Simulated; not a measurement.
# Molecular dynamics of CsCu₂I₃

input.yaml

```yaml
accuracy: low
crystal:
  lattice:
    - [5.301233, -6.985881, 0.0]
    - [5.301233, 6.985881, 0.0]
    - [0.0, 0.0, 12.28885]
  atoms:
    - { symbol: Cs, position: [0.56041203, 0.15790271, 0.12336204] }
    - { symbol: Cs, position: [0.39138441, 0.65614077, 0.34504353] }
    - { symbol: Cu, position: [0.16032508, 0.20550717, 0.26542872] }
    - { symbol: Cu, position: [0.88290786, 0.81127826, -0.02691919] }
    - { symbol: Cu, position: [0.8334316, 0.84241099, 0.30547249] }
    - { symbol: Cu, position: [0.19284875, 0.08046913, -0.04403036] }
    - { symbol: I, position: [0.13799402, 0.866073, 0.12247246] }
    - { symbol: I, position: [0.89577549, 0.19792965, 0.35298824] }
    - { symbol: I, position: [0.87591304, 0.61813227, 0.44300434] }
    - { symbol: I, position: [0.20688449, 0.33975511, 0.07725253] }
    - { symbol: I, position: [0.68895731, 0.67404446, 0.16958481] }
    - { symbol: I, position: [0.41206878, 0.26712695, 0.36421663] }
    - { symbol: Cs, position: [0.69764681, 0.33851872, 0.62151951] }
    - { symbol: Cs, position: [0.36917276, 0.67998271, 0.88630296] }
    - { symbol: Cu, position: [0.04840595, 0.20478755, 0.74124919] }
    - { symbol: Cu, position: [0.78098743, 0.83230876, 0.53841206] }
    - { symbol: Cu, position: [0.81868293, 0.89536577, 0.79043028] }
    - { symbol: Cu, position: [0.11217833, 0.24286307, 0.52536178] }
    - { symbol: I, position: [0.06755114, 0.97316123, 0.58933648] }
    - { symbol: I, position: [0.87951198, 0.09205753, 0.93831514] }
    - { symbol: I, position: [0.81216492, 0.53735673, 0.88055755] }
    - { symbol: I, position: [0.17509621, 0.50899884, 0.62059906] }
    - { symbol: I, position: [0.56490781, 0.85020805, 0.63201216] }
    - { symbol: I, position: [0.34892033, 0.19294945, 0.78678368] }
basis:
  ecutwfc: 420.0
kpoints:
  mp_grid: { grid: [2, 2, 1] }
hamiltonian:
  xc: pbe
scf:
  occupations: { method: fermi_dirac, width: 0.05 }
  lower_state_search: "off"
md:
  timestep: 3
  n_steps: 170
  ensemble: nvt_langevin
  temperature: 1560.0
  initial_velocities: maxwell_boltzmann
  seed: 76292
  friction: 0.02
```

Launched with:

```bash
$ dft run input.yaml --threads 4 --pin off --max-ram 10240MiB --backend cpu --events-out ev --progress --plain --runs-dir out
```

It goes on from the last frame of an earlier run, with new velocities.

Output, in part (step lines):

```
md step     0: t =     0.00 fs  T =  1495.0 K  F+E_penalty+E_count = -165849.83588823 eV  E_kin = 4.637849 eV  (13 SCF iters)
md step     1: t =     3.00 fs  T =  1505.4 K  F+E_penalty+E_count = -165849.82928157 eV  E_kin = 4.670011 eV  (11 SCF iters)
md step     2: t =     6.00 fs  T =  1472.3 K  F+E_penalty+E_count = -165849.78940726 eV  E_kin = 4.567440 eV  (12 SCF iters)
md step     3: t =     9.00 fs  T =  1350.0 K  F+E_penalty+E_count = -165849.73335602 eV  E_kin = 4.187901 eV  (11 SCF iters)
md step     4: t =    12.00 fs  T =  1337.1 K  F+E_penalty+E_count = -165849.68783645 eV  E_kin = 4.148114 eV  (11 SCF iters)
md step     5: t =    15.00 fs  T =  1453.2 K  F+E_penalty+E_count = -165849.65805360 eV  E_kin = 4.508164 eV  (9 SCF iters)
md step     6: t =    18.00 fs  T =  1550.1 K  F+E_penalty+E_count = -165849.64952742 eV  E_kin = 4.808763 eV  (10 SCF iters)
md step     7: t =    21.00 fs  T =  1549.3 K  F+E_penalty+E_count = -165849.64673382 eV  E_kin = 4.806167 eV  (9 SCF iters)
[... lines left out ...]
md step   170: t =   510.00 fs  T =  1853.3 K  F+E_penalty+E_count = -165849.91459077 eV  E_kin = 5.749243 eV  (11 SCF iters)
```

The steps, from the saved trajectory:

```tsv
time (fs)	T (K)	potential energy less start (eV)
0	1495	0.000
15	1453	0.178
30	1525	0.291
45	1431	0.597
60	1400	0.436
75	1151	0.612
90	1380	0.326
105	1936	-0.327
120	1497	-0.503
135	1798	-0.476
150	1825	-0.482
165	1086	-0.396
180	1623	-0.319
195	1533	-0.372
210	1704	-0.455
225	1458	-0.828
240	1528	-0.907
255	1421	-0.591
270	1581	-0.536
285	1535	-0.458
300	1146	-0.040
315	1295	0.406
330	1309	0.681
345	1503	0.245
360	1732	-0.101
375	1562	-0.367
390	2008	-0.503
405	1911	-0.200
420	1854	-0.082
435	1310	0.027
450	1781	-0.066
465	1800	-0.133
480	1558	0.005
495	1401	0.266
510	1853	-0.079
```

The run went to its last step. A run of 0.51 ps of so small a system gives no equilibrium averages. Limits of this set-up: low accuracy level.

Mean squared displacements from the first frame to the last, about the centre of mass: Cs 0.44 Å², Cu 1.50 Å², I 0.54 Å².

Last frame:

```xyz
24
Lattice="5.3012 -6.9859 0.0000 5.3012 6.9859 0.0000 0.0000 0.0000 12.2889" Properties=species:S:1:pos:R:3
Cs 3.853 -3.013 1.151
Cs 5.120 2.293 3.828
Cu 2.273 0.790 3.610
Cu 9.073 -1.019 -0.411
Cu 8.720 0.400 3.798
Cu 1.153 -0.510 -0.117
I 5.165 4.989 1.597
I 4.900 -4.898 4.120
I 7.699 -1.808 4.399
I 2.443 1.622 1.385
I 7.176 0.221 1.365
I 2.599 -1.558 4.671
Cs 4.915 -2.213 7.658
Cs 6.032 1.625 10.140
Cu -0.071 -0.630 9.931
Cu 8.563 -0.347 6.503
Cu 9.209 0.862 8.475
Cu 3.386 0.223 6.251
I 5.162 5.788 7.492
I 5.067 -5.570 10.813
I 7.604 -2.043 10.185
I 3.659 2.203 7.419
I 7.466 2.291 7.342
I 2.978 -1.484 10.329
```

Time of the run: 40 min on 4 threads of Intel(R) Xeon(R) Platinum 8259CL CPU @ 2.50GHz (Skylake/Cascade Lake) (shared host), peak memory 4.2 GiB.
